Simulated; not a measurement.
# CH4AlFO2: one molecule under many settings

How do the results and run time of CH4AlFO2 respond when the settings are drawn wide?

The runs use an electronic-structure code, Gaussian basis; the settings change from run to run.

### Step 1. The geometry

The geometry comes from an earlier relaxation with PBE0-D4 in a triple-zeta def2 set; it is a stationary point, not always the lowest conformer.

SMILES `C[O][Al]([OH])[F]`, 9 atoms, charge 0, spin multiplicity 1.

Atoms are counted from 1 here; the program's logs count them from 0.

Bond lengths: C1–O2 1.400 Å, C1–H6 1.094 Å, C1–H7 1.094 Å, C1–H8 1.096 Å, O2–Al3 1.668 Å, Al3–O4 1.684 Å, Al3–F5 1.642 Å, O4–H9 0.955 Å. Angles: O2–C1–H6 109.8°, O2–C1–H7 109.8°, O2–C1–H8 112.5°, H6–C1–H7 108.0°, H6–C1–H8 108.3°, H7–C1–H8 108.3°, C1–O2–Al3 135.0°, O2–Al3–O4 120.7°, O2–Al3–F5 118.5°, O4–Al3–F5 120.8°, Al3–O4–H9 123.6°.

### Step 2. PBEsol/ANO-RCC-VTZP

Options: D3(BJ) with three-body dispersion.

Contents of in.yaml:

```yaml
crystal:
  periodic: [false, false, false]
  atoms:
    - {symbol: C, position_ang: [0.177462, -1.511210, -0.541463]}
    - {symbol: O, position_ang: [0.677928, -0.204175, -0.589819]}
    - {symbol: Al, position_ang: [0.267258, 1.243956, 0.128594]}
    - {symbol: O, position_ang: [-1.033927, 1.336393, 1.193656]}
    - {symbol: F, position_ang: [1.160467, 2.575606, -0.226649]}
    - {symbol: H, position_ang: [0.956856, -2.194502, -0.190122]}
    - {symbol: H, position_ang: [-0.125304, -1.830237, -1.543631]}
    - {symbol: H, position_ang: [-0.687384, -1.605278, 0.124709]}
    - {symbol: H, position_ang: [-1.304856, 2.143147, 1.627627]}
basis:
  gaussian: {orbitals: ANO-RCC-VTZP}
hamiltonian: {xc: {name: PBEsol}, dispersion: d3bjatm}
output: {forces: true}
```

On the command line:

```console
$ dft run in.yaml --threads 2 --pin off --events-out ev --progress --plain --max-ram 32768MiB --backend cpu
```

Standard output, shortened:

```text
Functional definition: PBEsol
  name "PBEsol"
  cite "Perdew et al., Phys. Rev. Lett. 100, 136406 (2008) doi:10.1103/PhysRevLett.100.136406"
  cite "Perdew, Burke & Ernzerhof, Phys. Rev. Lett. 77, 3865 (1996) doi:10.1103/PhysRevLett.77.3865"
  parent pbesol
[...]
1451 factors; their error is unknown
[...]
mean field -14484.90494655 eV, -532.3104385647 hartree, gradient 1.1e-5 eV, S^2 0.000000; 0 other end points of the search recorded, 0 dependent functions left out
[...]
reference -14484.90502432 eV, -532.3104414224 hartree; 24, 24 occupied and 186, 186 virtual orbitals, 1451 factors
Total energy: -14484.95744788 eV, -532.3123679528 hartree
Relativity: scalar
Atom 0 at     0.177462    -1.511210    -0.541463 Å, force    -0.003252     0.099493     0.029500 eV/Å
Atom 1 at     0.677928    -0.204175    -0.589819 Å, force     0.223516    -0.099543    -0.205576 eV/Å
Atom 2 at     0.267258     1.243956     0.128594 Å, force    -0.098458    -0.081359     0.056839 eV/Å
Atom 3 at    -1.033927     1.336393     1.193656 Å, force    -0.148060    -0.473135    -0.009131 eV/Å
Atom 4 at     1.160467     2.575606    -0.226649 Å, force     0.302615     0.420066    -0.128803 eV/Å
Atom 5 at     0.956856    -2.194502    -0.190122 Å, force     0.223888    -0.202910     0.097918 eV/Å
Atom 6 at    -0.125304    -1.830237    -1.543631 Å, force    -0.085874    -0.098531    -0.289375 eV/Å
Atom 7 at    -0.687384    -1.605278     0.124709 Å, force    -0.248482    -0.043598     0.186812 eV/Å
Atom 8 at    -1.304856     2.143147     1.627627 Å, force    -0.165893     0.479517     0.261817 eV/Å
Dipole moment:    -0.245698    -0.125096     0.162778 e Å
```

Wall time 9 s (2 threads, shared host).

Largest force 0.571 eV/Å, dipole 1.54 D.

### Step 3. r2SCANh/def2-SVPD

This run has charge +1, multiplicity 2, atoms shaken by 0.03 Å, high accuracy.

Contents of in.yaml:

```yaml
crystal:
  periodic: [false, false, false]
  atoms:
    - {symbol: C, position_ang: [0.185284, -1.507752, -0.541148]}
    - {symbol: O, position_ang: [0.730577, -0.229156, -0.632175]}
    - {symbol: Al, position_ang: [0.258177, 1.239448, 0.138433]}
    - {symbol: O, position_ang: [-1.065896, 1.332088, 1.218241]}
    - {symbol: F, position_ang: [1.157952, 2.562975, -0.177942]}
    - {symbol: H, position_ang: [1.020943, -2.198371, -0.231695]}
    - {symbol: H, position_ang: [-0.131814, -1.829916, -1.534318]}
    - {symbol: H, position_ang: [-0.665563, -1.563090, 0.185156]}
    - {symbol: H, position_ang: [-1.275032, 2.153881, 1.622765]}
basis:
  gaussian: {orbitals: def2-SVPD}
total_charge: 1
magnetization: {spin_polarized: true, initial_magnetization: 1}
hamiltonian: {xc: {name: r2SCANh}}
accuracy: high
output: {forces: true}
```

The command is unchanged.

Standard output, shortened:

```text
Functional definition: r2SCANh
  name "r2SCANh"
  cite "Bursch, Neugebauer, Ehlert & Grimme, J. Chem. Phys. 156, 134105 (2022) doi:10.1063/5.0086040"
  cite "Furness, Kaplan, Ning, Perdew & Sun, J. Phys. Chem. Lett. 11, 8208 (2020) doi:10.1021/acs.jpclett.0c02405"
  cite "Furness, Kaplan, Ning, Perdew & Sun, J. Phys. Chem. Lett. 11, 9248 (2020) doi:10.1021/acs.jpclett.0c03077"
  parent r2scan
[...]
2859 factors; integrals over basis functions are off by at most 3.6e-9 eV
[...]
mean field -14491.63665777 eV, -532.5578243890 hartree, gradient 3.7e-8 eV, S^2 0.758473; 6 other end points of the search recorded, 0 dependent functions left out
[...]
reference -14491.63666317 eV, -532.5578245874 hartree; 24, 23 occupied and 121, 122 virtual orbitals, 2859 factors
Total energy: -14491.63666317 eV, -532.5578245874 hartree
Atom 0 at     0.185284    -1.507752    -0.541148 Å, force    -0.296427     1.005366     1.717686 eV/Å
Atom 1 at     0.730577    -0.229156    -0.632175 Å, force    -0.277788    -2.310565    -0.583492 eV/Å
Atom 2 at     0.258177     1.239448     0.138433 Å, force    -0.570089     2.151835     1.149686 eV/Å
Atom 3 at    -1.065896     1.332088     1.218241 Å, force     0.778723    -1.774882    -1.123839 eV/Å
Atom 4 at     1.157952     2.562975    -0.177942 Å, force     0.249691    -0.044497    -0.229785 eV/Å
Atom 5 at     1.020943    -2.198371    -0.231695 Å, force    -0.117303     0.044619    -0.410089 eV/Å
Atom 6 at    -0.131814    -1.829916    -1.534318 Å, force     0.194804    -0.356027    -0.835138 eV/Å
Atom 7 at    -0.665563    -1.563090     0.185156 Å, force     0.565595     0.022669    -0.445626 eV/Å
Atom 8 at    -1.275032     2.153881     1.622765 Å, force    -0.527206     1.261482     0.760597 eV/Å
Dipole moment:    -0.277310    -1.071743    -0.080284 e Å
```

Wall time 51 s (2 threads, shared host); peak memory 1.1 GiB.

Largest force 2.505 eV/Å, ⟨S²⟩ 0.758.

### Step 4. B2PLYP/pcseg-2

This run has the search for lower states set to light.

Contents of in.yaml:

```yaml
crystal:
  periodic: [false, false, false]
  atoms:
    - {symbol: C, position_ang: [0.177462, -1.511210, -0.541463]}
    - {symbol: O, position_ang: [0.677928, -0.204175, -0.589819]}
    - {symbol: Al, position_ang: [0.267258, 1.243956, 0.128594]}
    - {symbol: O, position_ang: [-1.033927, 1.336393, 1.193656]}
    - {symbol: F, position_ang: [1.160467, 2.575606, -0.226649]}
    - {symbol: H, position_ang: [0.956856, -2.194502, -0.190122]}
    - {symbol: H, position_ang: [-0.125304, -1.830237, -1.543631]}
    - {symbol: H, position_ang: [-0.687384, -1.605278, 0.124709]}
    - {symbol: H, position_ang: [-1.304856, 2.143147, 1.627627]}
basis:
  gaussian: {orbitals: pcseg-2}
hamiltonian: {xc: {name: B2PLYP}}
scf: {lower_state_search: light}
output: {forces: true}
```

The command is unchanged.

Standard output, shortened:

```text
Functional definition: B2PLYP
  name "B2PLYP"
  cite "Grimme, J. Chem. Phys. 124, 034108 (2006) doi:10.1063/1.2148954"
  cite "Becke, Phys. Rev. A 38, 3098 (1988) doi:10.1103/PhysRevA.38.3098"
  cite "Lee, Yang & Parr, Phys. Rev. B 37, 785 (1988) doi:10.1103/PhysRevB.37.785"
[...]
1272 factors; integrals over basis functions are off by at most 1.3e-3 eV
[...]
mean field -14502.09056407 eV, -532.9419983595 hartree, gradient 9.7e-6 eV, S^2 0.000000; 0 other end points of the search recorded, 0 dependent functions left out
9 core orbitals not correlated: weight in the atoms' cores, before any rotation towards them, 1.000 or more for the frozen orbitals, at most 0.000 for the correlated occupied ones
reference -14502.09074654 eV, -532.9420050650 hartree; 15, 15 occupied and 186, 186 virtual orbitals, 1272 factors
second order -31.21712688 eV of doubles, -0.00000000 eV of singles
[...]
Total energy: -14510.51937079 eV, -533.2517512933 hartree
Atom 0 at     0.177462    -1.511210    -0.541463 Å, force    -0.143172    -0.504949    -0.021285 eV/Å
Atom 1 at     0.677928    -0.204175    -0.589819 Å, force     0.101814     0.221863    -0.021701 eV/Å
Atom 2 at     0.267258     1.243956     0.128594 Å, force     0.063580     0.007655    -0.048727 eV/Å
Atom 3 at    -1.033927     1.336393     1.193656 Å, force    -0.068361     0.089589     0.078798 eV/Å
Atom 4 at     1.160467     2.575606    -0.226649 Å, force     0.031829     0.062173    -0.008763 eV/Å
Atom 5 at     0.956856    -2.194502    -0.190122 Å, force    -0.115525     0.101638    -0.049064 eV/Å
Atom 6 at    -0.125304    -1.830237    -1.543631 Å, force     0.042101     0.048697     0.148239 eV/Å
Atom 7 at    -0.687384    -1.605278     0.124709 Å, force     0.119467     0.022109    -0.089711 eV/Å
Atom 8 at    -1.304856     2.143147     1.627627 Å, force    -0.031734    -0.048776     0.012213 eV/Å
Dipole moment:    -0.257630    -0.118518     0.174097 e Å
```

It took 18 s on 2 threads, shared host; peak memory 0.68 GiB.

Largest force 0.525 eV/Å, dipole 1.60 D.

### Step 5. wB97/aug-cc-pVTZ

This run has charge -1, multiplicity 2.

in.yaml: that of step 4 with these lines changed.

```diff
@@ -13,5 +13,6 @@
 basis:
-  gaussian: {orbitals: pcseg-2}
-hamiltonian: {xc: {name: B2PLYP}}
-scf: {lower_state_search: light}
+  gaussian: {orbitals: aug-cc-pVTZ}
+total_charge: -1
+magnetization: {spin_polarized: true, initial_magnetization: 1}
+hamiltonian: {xc: {name: wB97}}
 output: {forces: true}
```

Launched as before.

Standard output, shortened:

```text
Functional definition: wB97
  name "wB97"
  cite "Chai & Head-Gordon, J. Chem. Phys. 128, 084106 (2008) doi:10.1063/1.2834918"
  cite "Becke, J. Chem. Phys. 107, 8554 (1997) doi:10.1063/1.475007"
[...]
  # The coefficients of nought are those of the uniform gas.
[...]
      + integral(e_c_pw_opposite_spin*poly(b97_u_opposite, 1, cos1, cos2, cos3, cos4))
1449 factors; their error is unknown
653 factors; integrals over basis functions are off by at most 3.6e-5 eV
[...]
mean field -14516.52186396 eV, -533.4723388486 hartree, gradient 3.5e-6 eV, S^2 0.750893; 6 other end points of the search recorded, 0 dependent functions left out
[...]
reference -14516.52186909 eV, -533.4723390372 hartree; 25, 24 occupied and 301, 302 virtual orbitals, 1449 factors
Total energy: -14516.52186909 eV, -533.4723390372 hartree
Atom 0 at     0.177462    -1.511210    -0.541463 Å, force     0.027845    -0.000094    -0.022136 eV/Å
Atom 1 at     0.677928    -0.204175    -0.589819 Å, force     0.283363    -0.718831    -0.420175 eV/Å
Atom 2 at     0.267258     1.243956     0.128594 Å, force    -0.471247     0.399831     0.484441 eV/Å
Atom 3 at    -1.033927     1.336393     1.193656 Å, force    -0.319495    -0.393050     0.149522 eV/Å
Atom 4 at     1.160467     2.575606    -0.226649 Å, force     0.595433     0.527154    -0.334021 eV/Å
Atom 5 at     0.956856    -2.194502    -0.190122 Å, force     0.015897    -0.036824     0.027852 eV/Å
Atom 6 at    -0.125304    -1.830237    -1.543631 Å, force    -0.031299    -0.020815    -0.031051 eV/Å
Atom 7 at    -0.687384    -1.605278     0.124709 Å, force    -0.020791     0.027529     0.023902 eV/Å
Atom 8 at    -1.304856     2.143147     1.627627 Å, force    -0.079707     0.215100     0.121667 eV/Å
Dipole moment:     0.553032    -2.097764    -1.007039 e Å
```

It took 3.4 min on 2 threads, shared host; peak memory 1.9 GiB.

Largest force 0.880 eV/Å, ⟨S²⟩ 0.751.

### Step 6. SVWN5/def2-TZVPP

Set apart from the defaults: charge +1, multiplicity 2, restricted open-shell orbitals.

in.yaml: that of step 5 with these lines changed.

```diff
@@ -13,6 +13,6 @@
 basis:
-  gaussian: {orbitals: aug-cc-pVTZ}
-total_charge: -1
-magnetization: {spin_polarized: true, initial_magnetization: 1}
-hamiltonian: {xc: {name: wB97}}
+  gaussian: {orbitals: def2-TZVPP}
+total_charge: 1
+magnetization: {spin_polarized: false, initial_magnetization: 1}
+hamiltonian: {xc: {name: SVWN5}}
 output: {forces: true}
```

Launched as before.

Standard output, shortened:

```text
Functional definition: SVWN5
  name "SVWN5"
  cite "Dirac, Proc. Camb. Phil. Soc. 26, 376 (1930) doi:10.1017/S0305004100016108"
  cite "Slater, Phys. Rev. 81, 385 (1951) doi:10.1103/PhysRev.81.385"
  cite "Vosko, Wilk & Nusair, Can. J. Phys. 58, 1200 (1980) doi:10.1139/p80-159"
[...]
1143 factors; their error is unknown
[...]
mean field -14423.17168674 eV, -530.0417831108 hartree, gradient 2.3e-6 eV, S^2 0.750000; 11 other end points of the search recorded, 0 dependent functions left out
[...]
reference -14423.17172711 eV, -530.0417845945 hartree; 24, 23 occupied and 198, 199 virtual orbitals, 1143 factors
Total energy: -14423.17172711 eV, -530.0417845945 hartree
Atom 0 at     0.177462    -1.511210    -0.541463 Å, force    -0.591146     2.261799     1.080293 eV/Å
Atom 1 at     0.677928    -0.204175    -0.589819 Å, force    -0.226906    -3.157857    -0.668999 eV/Å
Atom 2 at     0.267258     1.243956     0.128594 Å, force     0.515667     2.967542     0.387187 eV/Å
Atom 3 at    -1.033927     1.336393     1.193656 Å, force     0.156356    -1.256242    -0.463203 eV/Å
Atom 4 at     1.160467     2.575606    -0.226649 Å, force    -0.430760    -0.894862     0.103334 eV/Å
Atom 5 at     0.956856    -2.194502    -0.190122 Å, force     0.861339    -0.552696    -0.266177 eV/Å
Atom 6 at    -0.125304    -1.830237    -1.543631 Å, force     0.328182    -0.372883    -0.933316 eV/Å
Atom 7 at    -0.687384    -1.605278     0.124709 Å, force    -0.185053     0.080853     0.170144 eV/Å
Atom 8 at    -1.304856     2.143147     1.627627 Å, force    -0.427679     0.924346     0.590737 eV/Å
Dipole moment:    -0.417028    -0.937151     0.081080 e Å
```

Run time: 29 s. Hardware: 2 threads, shared host; peak memory 0.64 GiB.

Largest force 3.236 eV/Å.

[end of part 1 of 2]
